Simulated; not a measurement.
**C₂H₁₂GaNSi: single points with varied inputs**

How do the results and run time of C₂H₁₂GaNSi respond when the settings are drawn wide?

The runs use an electronic-structure code, Gaussian basis; the settings change from run to run.

1 further run of the same task is left out (it didn't finish). Runs told in other sessions of the task aren't counted.

## Step 1: The relaxed structure

An earlier PBE0-D4 in a triple-zeta def2 set relaxation fixed the geometry.

SMILES `[CH3][GaH-]([CH3])[NH2+][SiH3]`, 17 atoms, charge 0, spin multiplicity 1.

Atoms are counted from 1 here; the program's logs count them from 0.

Bond lengths: C1–Ga2 1.990 Å, C1–H6 1.094 Å, C1–H7 1.093 Å, C1–H8 1.094 Å, Ga2–C3 1.990 Å, Ga2–N4 2.221 Å, Ga2–H9 1.592 Å, C3–H10 1.094 Å, C3–H11 1.094 Å, C3–H12 1.093 Å, N4–Si5 1.772 Å, N4–H13 1.015 Å, N4–H14 1.015 Å, Si5–H15 1.487 Å, Si5–H16 1.478 Å, Si5–H17 1.478 Å. Angles: Ga2–C1–H6 112.4°, Ga2–C1–H7 112.5°, Ga2–C1–H8 109.5°, H6–C1–H7 108.2°, H6–C1–H8 106.8°, H7–C1–H8 107.2°, C1–Ga2–C3 118.9°, C1–Ga2–N4 100.2°, C1–Ga2–H9 117.5°, C3–Ga2–N4 100.2°, C3–Ga2–H9 117.5°, N4–Ga2–H9 94.4°, Ga2–C3–H10 112.4°, Ga2–C3–H11 109.5°, Ga2–C3–H12 112.5°, H10–C3–H11 106.8°, H10–C3–H12 108.2°, H11–C3–H12 107.2° and more.

## Step 2: B2GP-PLYP/def2-mTZVP

This run has coordinates scaled by 1.25.

The input, in.yaml:

```yaml
crystal:
  periodic: [false, false, false]
  atoms:
    - {symbol: C, position_ang: [-0.284321, 1.667991, 2.110358]}
    - {symbol: Ga, position_ang: [1.284759, 0.198144, 0.859086]}
    - {symbol: C, position_ang: [1.024247, -2.268920, 1.043119]}
    - {symbol: N, position_ang: [0.372060, 0.598499, -1.732106]}
    - {symbol: Si, position_ang: [-1.721569, -0.003544, -2.129379]}
    - {symbol: H, position_ang: [-0.368021, 2.920656, 1.568640]}
    - {symbol: H, position_ang: [-1.546006, 1.148075, 2.178161]}
    - {symbol: H, position_ang: [0.159766, 1.821322, 3.394621]}
    - {symbol: H, position_ang: [3.108557, 0.904364, 0.490189]}
    - {symbol: H, position_ang: [1.577805, -2.931236, -0.017294]}
    - {symbol: H, position_ang: [1.666367, -2.712980, 2.165864]}
    - {symbol: H, position_ang: [-0.283549, -2.650344, 1.147876]}
    - {symbol: H, position_ang: [0.588413, 1.834598, -1.917493]}
    - {symbol: H, position_ang: [1.222586, -0.032710, -2.430158]}
    - {symbol: H, position_ang: [-2.189490, 0.330137, -3.896635]}
    - {symbol: H, position_ang: [-2.795419, 0.990415, -1.000895]}
    - {symbol: H, position_ang: [-1.840058, -1.814840, -1.783451]}
basis:
  gaussian: {orbitals: def2-mTZVP}
hamiltonian: {xc: {name: B2GP-PLYP}}
```

On the command line:

```console
dft run in.yaml --threads 4 --pin off --events-out ev --progress --plain --max-ram 11315MiB
```

Standard output:

```text
Functional definition: B2GP-PLYP
  name "B2GP-PLYP"
  cite "Karton, Tarnopolsky, Lamère, Schatz & Martin, J. Phys. Chem. A 112, 12868 (2008) doi:10.1021/jp801805p"
  cite "Becke, Phys. Rev. A 38, 3098 (1988) doi:10.1103/PhysRevA.38.3098"
  cite "Lee, Yang & Parr, Phys. Rev. B 37, 785 (1988) doi:10.1103/PhysRevB.37.785"
  parameter a = 0.65
  parameter c = 0.36
  exchange = (1 - a)*b88_x + a*exact_x
  correlation = (1 - c)*lyp_c + c*(mp2_os + mp2_ss)
1453 factors; integrals over basis functions are off by at most 1.1e-3 eV
mean field evaluation 1: about -63963.5758 eV, gradient 4.9e1 eV
mean field evaluation 2: about -63963.5686 eV, gradient 4.9e1 eV
mean field evaluation 4: about -63969.6521 eV, gradient 5.9e0 eV
mean field evaluation 8: about -63969.7529 eV, gradient 4.5e-1 eV
mean field evaluation 16: about -63969.7537 eV, gradient 2.6e-4 eV
mean field -63969.75372114 eV, -2350.8450889955 hartree, gradient 4.5e-6 eV, S^2 0.000000; 0 other end points of the search recorded, 0 dependent functions left out
17 core orbitals not correlated: weight in the atoms' cores, before any rotation towards them, 1.000 or more for the frozen orbitals, at most 0.000 for the correlated occupied ones
reference -63969.75391917 eV, -2350.8450962728 hartree; 21, 21 occupied and 113, 113 virtual orbitals, 1453 factors
second order -25.84632650 eV of doubles, -0.00000000 eV of singles
Total energy: -63979.05859671 eV, -2351.1870368655 hartree
```

Wall time 2.6 s (4 threads of Intel Xeon 6975P-C, shared host); peak memory 0.39 GiB.

## Step 3: PBE/cc-pVTZ-DK

Set apart from the defaults: density fitting with def2-universal-jkfit.

The input, in.yaml:

```yaml
crystal:
  periodic: [false, false, false]
  atoms:
    - {symbol: C, position_ang: [-0.227457, 1.334392, 1.688286]}
    - {symbol: Ga, position_ang: [1.027807, 0.158515, 0.687269]}
    - {symbol: C, position_ang: [0.819397, -1.815136, 0.834495]}
    - {symbol: N, position_ang: [0.297648, 0.478799, -1.385685]}
    - {symbol: Si, position_ang: [-1.377255, -0.002835, -1.703504]}
    - {symbol: H, position_ang: [-0.294417, 2.336525, 1.254912]}
    - {symbol: H, position_ang: [-1.236805, 0.918460, 1.742529]}
    - {symbol: H, position_ang: [0.127813, 1.457058, 2.715697]}
    - {symbol: H, position_ang: [2.486845, 0.723491, 0.392151]}
    - {symbol: H, position_ang: [1.262244, -2.344989, -0.013835]}
    - {symbol: H, position_ang: [1.333093, -2.170384, 1.732691]}
    - {symbol: H, position_ang: [-0.226839, -2.120276, 0.918301]}
    - {symbol: H, position_ang: [0.470730, 1.467678, -1.533994]}
    - {symbol: H, position_ang: [0.978069, -0.026168, -1.944126]}
    - {symbol: H, position_ang: [-1.751592, 0.264109, -3.117308]}
    - {symbol: H, position_ang: [-2.236335, 0.792332, -0.800716]}
    - {symbol: H, position_ang: [-1.472046, -1.451872, -1.426761]}
basis:
  gaussian: {orbitals: cc-pVTZ-DK, fitting: {mean_field: def2-universal-jkfit}}
hamiltonian: {xc: {name: PBE}}
output: {forces: true}
```

The command is unchanged.

Standard output:

```text
Functional definition: PBE
  name "PBE"
  cite "Perdew, Burke & Ernzerhof, Phys. Rev. Lett. 77, 3865 (1996) doi:10.1103/PhysRevLett.77.3865"
  parent pbe
  parameter kappa = 0.804
  parameter beta = 0.06672455060314922
  exchange = pbe_x(kappa = kappa, mu = beta*pi^2/3)
  correlation = pbe_c(beta = beta)
837 factors; integrals over basis functions are off by at most 1.1e0 eV
mean field evaluation 1: about -64511.9855 eV, gradient 1.1e2 eV
mean field evaluation 2: about -64463.0424 eV, gradient 1.7e2 eV
mean field evaluation 4: about -64536.2863 eV, gradient 1.8e1 eV
mean field evaluation 8: about -64536.9870 eV, gradient 3.4e-1 eV
mean field evaluation 16: about -64536.9872 eV, gradient 4.7e-5 eV
mean field -64536.98717434 eV, -2371.6905339160 hartree, gradient 4.7e-5 eV, S^2 0.000000; 0 other end points of the search recorded, 0 dependent functions left out
the calculation of the forces begins
reference -64536.98723170 eV, -2371.6905360240 hartree; 38, 38 occupied and 297, 297 virtual orbitals, 837 factors
Total energy: -64536.98723170 eV, -2371.6905360240 hartree
Relativity: scalar
Atom 0 at    -0.227457     1.334392     1.688286 Å, force     0.063324    -0.048949    -0.056358 eV/Å
Atom 1 at     1.027807     0.158515     0.687269 Å, force     0.154374     0.011106     0.148032 eV/Å
Atom 2 at     0.819397    -1.815136     0.834495 Å, force     0.015345     0.095212    -0.017041 eV/Å
Atom 3 at     0.297648     0.478799    -1.385685 Å, force     0.116731    -0.003961     0.158634 eV/Å
Atom 4 at    -1.377255    -0.002835    -1.703504 Å, force    -0.270966    -0.065059    -0.098284 eV/Å
Atom 5 at    -0.294417     2.336525     1.254912 Å, force    -0.005852     0.184176    -0.077969 eV/Å
Atom 6 at    -1.236805     0.918460     1.742529 Å, force    -0.182962    -0.080360     0.010103 eV/Å
Atom 7 at     0.127813     1.457058     2.715697 Å, force     0.076434     0.016077     0.185521 eV/Å
Atom 8 at     2.486845     0.723491     0.392151 Å, force    -0.035129    -0.010271    -0.005815 eV/Å
Atom 9 at     1.262244    -2.344989    -0.013835 Å, force     0.086779    -0.094569    -0.153509 eV/Å
Atom 10 at     1.333093    -2.170384     1.732691 Å, force     0.099440    -0.053073     0.166909 eV/Å
Atom 11 at    -0.226839    -2.120276     0.918301 Å, force    -0.192481    -0.051933     0.017769 eV/Å
Atom 12 at     0.470730     1.467678    -1.533994 Å, force     0.069845     0.308199    -0.055606 eV/Å
Atom 13 at     0.978069    -0.026168    -1.944126 Å, force     0.223451    -0.143899    -0.179785 eV/Å
Atom 14 at    -1.751592     0.264109    -3.117308 Å, force    -0.072515     0.030982    -0.199119 eV/Å
Atom 15 at    -2.236335     0.792332    -0.800716 Å, force    -0.124451     0.104102     0.120507 eV/Å
Atom 16 at    -1.472046    -1.451872    -1.426761 Å, force    -0.021366    -0.197781     0.036012 eV/Å
Dipole moment:    -0.298014     0.097171    -0.722303 e Å
```

Run time: 2.9 s. Hardware: 4 threads of Intel Xeon 6975P-C, shared host; peak memory 0.65 GiB.

Largest force 0.321 eV/Å, dipole 3.78 D.

## Step 4: B3LYP5/aug-cc-pVTZ

Set apart from the defaults: relativity set to scalar, the search for lower states set to light.

Changes to in.yaml since step 3:

```diff
@@ -21,4 +21,4 @@
 basis:
-  gaussian: {orbitals: cc-pVTZ-DK, fitting: {mean_field: def2-universal-jkfit}}
-hamiltonian: {xc: {name: PBE}}
-output: {forces: true}
+  gaussian: {orbitals: aug-cc-pVTZ}
+hamiltonian: {xc: {name: B3LYP5}, pseudopotentials: {relativity: scalar}}
+scf: {lower_state_search: light}
```

Launched as before.

Standard output:

```text
Functional definition: B3LYP5
  name "B3LYP5"
  cite "Stephens, Devlin, Chabalowski & Frisch, J. Phys. Chem. 98, 11623 (1994) doi:10.1021/j100096a001"
  cite "Becke, Phys. Rev. A 38, 3098 (1988) doi:10.1103/PhysRevA.38.3098"
  cite "Lee, Yang & Parr, Phys. Rev. B 37, 785 (1988) doi:10.1103/PhysRevB.37.785"
  cite "Vosko, Wilk & Nusair, Can. J. Phys. 58, 1200 (1980) doi:10.1139/p80-159"
  parameter a0 = 0.2
  parameter ax = 0.72
  parameter ac = 0.81
  exchange = (1 - a0 - ax)*slater_x + ax*b88_x + a0*exact_x
  correlation = (1 - ac)*vwn5_c + ac*lyp_c
2192 factors; their error is unknown
mean field evaluation 1: about -64417.9026 eV, gradient 1.0e2 eV
mean field evaluation 2: about -64392.3950 eV, gradient 1.4e2 eV
mean field evaluation 4: about -64439.8073 eV, gradient 1.1e1 eV
mean field evaluation 8: about -64440.0512 eV, gradient 3.8e-1 eV
mean field evaluation 16: about -64440.2481 eV, gradient 5.8e-4 eV
mean field -64440.24806806 eV, -2368.1354373324 hartree, gradient 1.4e-5 eV, S^2 0.000000; 0 other end points of the search recorded, 0 dependent functions left out
reference -64440.24848192 eV, -2368.1354525414 hartree; 38, 38 occupied and 485, 485 virtual orbitals, 2192 factors
Total energy: -64440.24848192 eV, -2368.1354525414 hartree
Relativity: scalar
```

Wall time 11 s (4 threads of Intel Xeon 6975P-C, shared host); peak memory 2.2 GiB.

## Step 5: HSE06/def2-mTZVP

This run has a point charge of 2.00 e beside it, D4 dispersion, high accuracy, the search for lower states set to light.

Changes to in.yaml since step 4:

```diff
@@ -21,4 +21,5 @@
 basis:
-  gaussian: {orbitals: aug-cc-pVTZ}
-hamiltonian: {xc: {name: B3LYP5}, pseudopotentials: {relativity: scalar}}
+  gaussian: {orbitals: def2-mTZVP, point_charges: [{charge: 2.00, position_ang: [6.863, -0.307, 0.873]}]}
+hamiltonian: {xc: {name: HSE06}, dispersion: d4}
+accuracy: high
 scf: {lower_state_search: light}
```

Same command.

Standard output:

```text
Functional definition: HSE06
  name "HSE06"
  cite "Heyd, Scuseria & Ernzerhof, J. Chem. Phys. 118, 8207 (2003) doi:10.1063/1.1564060"
  cite "Krukau, Vydrov, Izmaylov & Scuseria, J. Chem. Phys. 125, 224106 (2006) doi:10.1063/1.2404663"
  cite "Heyd & Scuseria, J. Chem. Phys. 120, 7274 (2004) doi:10.1063/1.1668634"
  cite "Ernzerhof & Perdew, J. Chem. Phys. 109, 3313 (1998) doi:10.1063/1.476928"
  cite "Perdew, Burke & Ernzerhof, Phys. Rev. Lett. 77, 3865 (1996) doi:10.1103/PhysRevLett.77.3865"
  parent pbe
  parameter a = 0.25
  parameter omega = 0.11/bohr
  # The whole range is PBE's own exchange, as in plane waves. The composition of these papers is wPBEh.
  exchange = pbe_x - a*pbe_x_sr(omega) + a*exact_x_sr(omega)
  correlation = pbe_c
3221 factors; integrals over basis functions are off by at most 1.1e-8 eV
143 factors; integrals over basis functions are off by at most 2.3e-9 eV
mean field evaluation 1: about -63985.5453 eV, gradient 9.1e1 eV
mean field evaluation 2: about -63970.0974 eV, gradient 1.2e2 eV
mean field evaluation 4: about -64002.2018 eV, gradient 6.8e0 eV
mean field evaluation 8: about -64002.5277 eV, gradient 3.9e-1 eV
mean field evaluation 16: about -64002.5283 eV, gradient 1.1e-4 eV
mean field -64002.52831956 eV, -2352.0495332719 hartree, gradient 5.3e-8 eV, S^2 0.000000; 0 other end points of the search recorded, 0 dependent functions left out
reference -64002.52832484 eV, -2352.0495334660 hartree; 38, 38 occupied and 113, 113 virtual orbitals, 3221 factors
Total energy: -64002.85711520 eV, -2352.0616162887 hartree
```

It took 4.7 s on 4 threads of Intel Xeon 6975P-C, shared host; peak memory 0.9 GiB.

## Step 6: r2SCAN0/6-31G*

Options: D3(BJ) dispersion.

Changes to in.yaml since step 5:

```diff
@@ -21,5 +21,4 @@
 basis:
-  gaussian: {orbitals: def2-mTZVP, point_charges: [{charge: 2.00, position_ang: [6.863, -0.307, 0.873]}]}
-hamiltonian: {xc: {name: HSE06}, dispersion: d4}
-accuracy: high
-scf: {lower_state_search: light}
+  gaussian: {orbitals: "6-31G*"}
+hamiltonian: {xc: {name: r2SCAN0}, dispersion: d3bj}
+output: {forces: true}
```

The command is unchanged.

Standard output:

```text
Warning: the engine holds no damping parameters fitted to this dispersion correction and functional, so the run takes those fitted to r2scan0 beside the three-body term, which d3bj leaves out (hamiltonian.dispersion, under Limitations)
Functional definition: r2SCAN0
  name "r2SCAN0"
  cite "Bursch, Neugebauer, Ehlert & Grimme, J. Chem. Phys. 156, 134105 (2022) doi:10.1063/5.0086040"
  cite "Furness, Kaplan, Ning, Perdew & Sun, J. Phys. Chem. Lett. 11, 8208 (2020) doi:10.1021/acs.jpclett.0c02405"
  cite "Furness, Kaplan, Ning, Perdew & Sun, J. Phys. Chem. Lett. 11, 9248 (2020) doi:10.1021/acs.jpclett.0c03077"
  parent r2scan
  parameter a = 0.25
  parameter k0 = 0.174
  parameter k1 = 0.065
  parameter a1 = 4.9479
  exchange = (1 - a)*r2scan_x(k0 = k0, k1 = k1, a1 = a1) + a*exact_x
  correlation = r2scan_c
1281 factors; integrals over basis functions are off by at most 1.1e-3 eV
mean field evaluation 1: about -63993.6440 eV, gradient 6.7e1 eV
mean field evaluation 2: about -63990.9096 eV, gradient 7.4e1 eV
mean field evaluation 4: about -64003.1765 eV, gradient 2.5e0 eV
mean field evaluation 8: about -64003.4526 eV, gradient 2.2e-1 eV
mean field evaluation 16: about -64003.4527 eV, gradient 7.4e-5 eV
mean field -64003.45266301 eV, -2352.0835022674 hartree, gradient 7.3e-5 eV, S^2 0.000000; 0 other end points of the search recorded, 0 dependent functions left out
the calculation of the forces begins
reference -64003.45267511 eV, -2352.0835027119 hartree; 38, 38 occupied and 85, 85 virtual orbitals, 1281 factors
Total energy: -64003.59189531 eV, -2352.0886189598 hartree
Atom 0 at    -0.227457     1.334392     1.688286 Å, force     0.093879    -0.081441    -0.069881 eV/Å
Atom 1 at     1.027807     0.158515     0.687269 Å, force    -0.114727    -0.041659     0.013216 eV/Å
Atom 2 at     0.819397    -1.815136     0.834495 Å, force     0.019900     0.141014    -0.009408 eV/Å
Atom 3 at     0.297648     0.478799    -1.385685 Å, force     0.163769     0.033839     0.078959 eV/Å
Atom 4 at    -1.377255    -0.002835    -1.703504 Å, force    -0.182479    -0.061927    -0.000372 eV/Å
Atom 5 at    -0.294417     2.336525     1.254912 Å, force     0.002025    -0.030452     0.006120 eV/Å
Atom 6 at    -1.236805     0.918460     1.742529 Å, force     0.033854     0.014945     0.001943 eV/Å
Atom 7 at     0.127813     1.457058     2.715697 Å, force    -0.013545    -0.003676    -0.036305 eV/Å
Atom 8 at     2.486845     0.723491     0.392151 Å, force    -0.065618    -0.025957     0.014897 eV/Å
Atom 9 at     1.262244    -2.344989    -0.013835 Å, force    -0.014635     0.019249     0.019495 eV/Å
Atom 10 at     1.333093    -2.170384     1.732691 Å, force    -0.018465     0.011509    -0.032097 eV/Å
Atom 11 at    -0.226839    -2.120276     0.918301 Å, force     0.035849     0.007902     0.000010 eV/Å
Atom 12 at     0.470730     1.467678    -1.533994 Å, force     0.005839    -0.008840     0.010612 eV/Å
Atom 13 at     0.978069    -0.026168    -1.944126 Å, force     0.001270     0.004617     0.014179 eV/Å
Atom 14 at    -1.751592     0.264109    -3.117308 Å, force     0.003349    -0.018872     0.072145 eV/Å
Atom 15 at    -2.236335     0.792332    -0.800716 Å, force     0.046477    -0.043950    -0.059347 eV/Å
Atom 16 at    -1.472046    -1.451872    -1.426761 Å, force     0.003258     0.083698    -0.024166 eV/Å
Dipole moment:    -0.315540     0.108443    -0.785165 e Å
```

Run time: 2.8 s. Hardware: 4 threads of Intel Xeon 6975P-C, shared host; peak memory 0.36 GiB.

Largest force 0.193 eV/Å, dipole 4.10 D.

## Step 7: B3LYP5/6-31G

Options: multiplicity 3, atoms shaken by 0.08 Å.

The input, in.yaml:

```yaml
crystal:
  periodic: [false, false, false]
  atoms:
    - {symbol: C, position_ang: [-0.212400, 1.311774, 1.710307]}
    - {symbol: Ga, position_ang: [1.136922, 0.068164, 0.677558]}
    - {symbol: C, position_ang: [0.767863, -1.748445, 0.915793]}
    - {symbol: N, position_ang: [0.212802, 0.405726, -1.436115]}
    - {symbol: Si, position_ang: [-1.400583, 0.010596, -1.669218]}
    - {symbol: H, position_ang: [-0.235458, 2.232632, 1.232677]}
    - {symbol: H, position_ang: [-1.311342, 0.803004, 1.714546]}
    - {symbol: H, position_ang: [0.125350, 1.439799, 2.672154]}
    - {symbol: H, position_ang: [2.529438, 0.629665, 0.388321]}
    - {symbol: H, position_ang: [1.254628, -2.228843, 0.048343]}
    - {symbol: H, position_ang: [1.369658, -2.269496, 1.656322]}
    - {symbol: H, position_ang: [-0.328801, -2.142741, 1.015322]}
    - {symbol: H, position_ang: [0.450994, 1.511965, -1.444637]}
    - {symbol: H, position_ang: [1.010673, -0.006057, -2.025490]}
    - {symbol: H, position_ang: [-1.860669, 0.229759, -3.094394]}
    - {symbol: H, position_ang: [-2.190211, 0.771826, -0.681723]}
    - {symbol: H, position_ang: [-1.495804, -1.530451, -1.553471]}
basis:
  gaussian: {orbitals: 6-31G}
magnetization: {spin_polarized: true, initial_magnetization: 2}
hamiltonian: {xc: {name: B3LYP5}}
output: {forces: true}
```

Launched as before.

Standard output:

```text
Functional definition: B3LYP5
  name "B3LYP5"
  cite "Stephens, Devlin, Chabalowski & Frisch, J. Phys. Chem. 98, 11623 (1994) doi:10.1021/j100096a001"
  cite "Becke, Phys. Rev. A 38, 3098 (1988) doi:10.1103/PhysRevA.38.3098"
  cite "Lee, Yang & Parr, Phys. Rev. B 37, 785 (1988) doi:10.1103/PhysRevB.37.785"
  cite "Vosko, Wilk & Nusair, Can. J. Phys. 58, 1200 (1980) doi:10.1139/p80-159"
  parameter a0 = 0.2
  parameter ax = 0.72
  parameter ac = 0.81
  exchange = (1 - a0 - ax)*slater_x + ax*b88_x + a0*exact_x
  correlation = (1 - ac)*vwn5_c + ac*lyp_c
1161 factors; integrals over basis functions are off by at most 5.7e-4 eV
mean field evaluation 1: about -63977.1615 eV, gradient 5.6e1 eV
mean field evaluation 2: about -63952.0403 eV, gradient 8.6e1 eV
mean field evaluation 4: about -63991.8205 eV, gradient 3.1e0 eV
mean field evaluation 8: about -63992.1581 eV, gradient 9.4e-1 eV
mean field evaluation 16: about -63992.1814 eV, gradient 8.5e-3 eV
mean field evaluation 32: about -63992.1814 eV, gradient 1.6e-6 eV
mean field -63992.18144376 eV, -2351.6692925996 hartree, gradient 1.6e-6 eV, S^2 2.004151; 9 other end points of the search recorded, 0 dependent functions left out
the calculation of the forces begins
reference -63992.18178826 eV, -2351.6693052599 hartree; 39, 37 occupied and 54, 56 virtual orbitals, 1161 factors
Total energy: -63992.18178826 eV, -2351.6693052599 hartree
Atom 0 at    -0.212400     1.311774     1.710307 Å, force    -4.835737    -1.775928     0.166873 eV/Å
Atom 1 at     1.136922     0.068164     0.677558 Å, force     0.968767     0.803782    -1.903353 eV/Å
Atom 2 at     0.767863    -1.748445     0.915793 Å, force    -1.917862    -3.641091     0.643200 eV/Å
Atom 3 at     0.212802     0.405726    -1.436115 Å, force     6.255902     3.329652     0.866862 eV/Å
Atom 4 at    -1.400583     0.010596    -1.669218 Å, force    -4.033271    -2.392954    -1.885033 eV/Å
Atom 5 at    -0.235458     2.232632     1.232677 Å, force     0.281437     1.594764    -1.695471 eV/Å
Atom 6 at    -1.311342     0.803004     1.714546 Å, force     2.826889     0.845709    -0.284780 eV/Å
Atom 7 at     0.125350     1.439799     2.672154 Å, force     1.218901    -0.318718     2.451024 eV/Å
Atom 8 at     2.529438     0.629665     0.388321 Å, force     0.378073     0.619089     0.214206 eV/Å
Atom 9 at     1.254628    -2.228843     0.048343 Å, force    -0.549694     0.477759    -0.774856 eV/Å
Atom 10 at     1.369658    -2.269496     1.656322 Å, force    -0.248922     0.436351     1.137096 eV/Å
Atom 11 at    -0.328801    -2.142741     1.015322 Å, force     1.955090     0.838316    -0.327440 eV/Å
Atom 12 at     0.450994     1.511965    -1.444637 Å, force    -0.587385    -2.049566    -0.035902 eV/Å
Atom 13 at     1.010673    -0.006057    -2.025490 Å, force    -1.124407     0.148674     0.682073 eV/Å
Atom 14 at    -1.860669     0.229759    -3.094394 Å, force    -0.280579     0.235183     0.212436 eV/Å
Atom 15 at    -2.190211     0.771826    -0.681723 Å, force    -0.279595     0.132917     0.237685 eV/Å
Atom 16 at    -1.495804    -1.530451    -1.553471 Å, force    -0.027606     0.716062     0.295379 eV/Å
Dipole moment:    -0.220027     0.166383     0.415408 e Å
```

Run time: 6 s. Hardware: 4 threads of Intel Xeon 6975P-C, shared host; peak memory 0.42 GiB.

Largest force 7.140 eV/Å, dipole 2.40 D, ⟨S²⟩ 2.004.

(Part 1 of 2 ends here.)
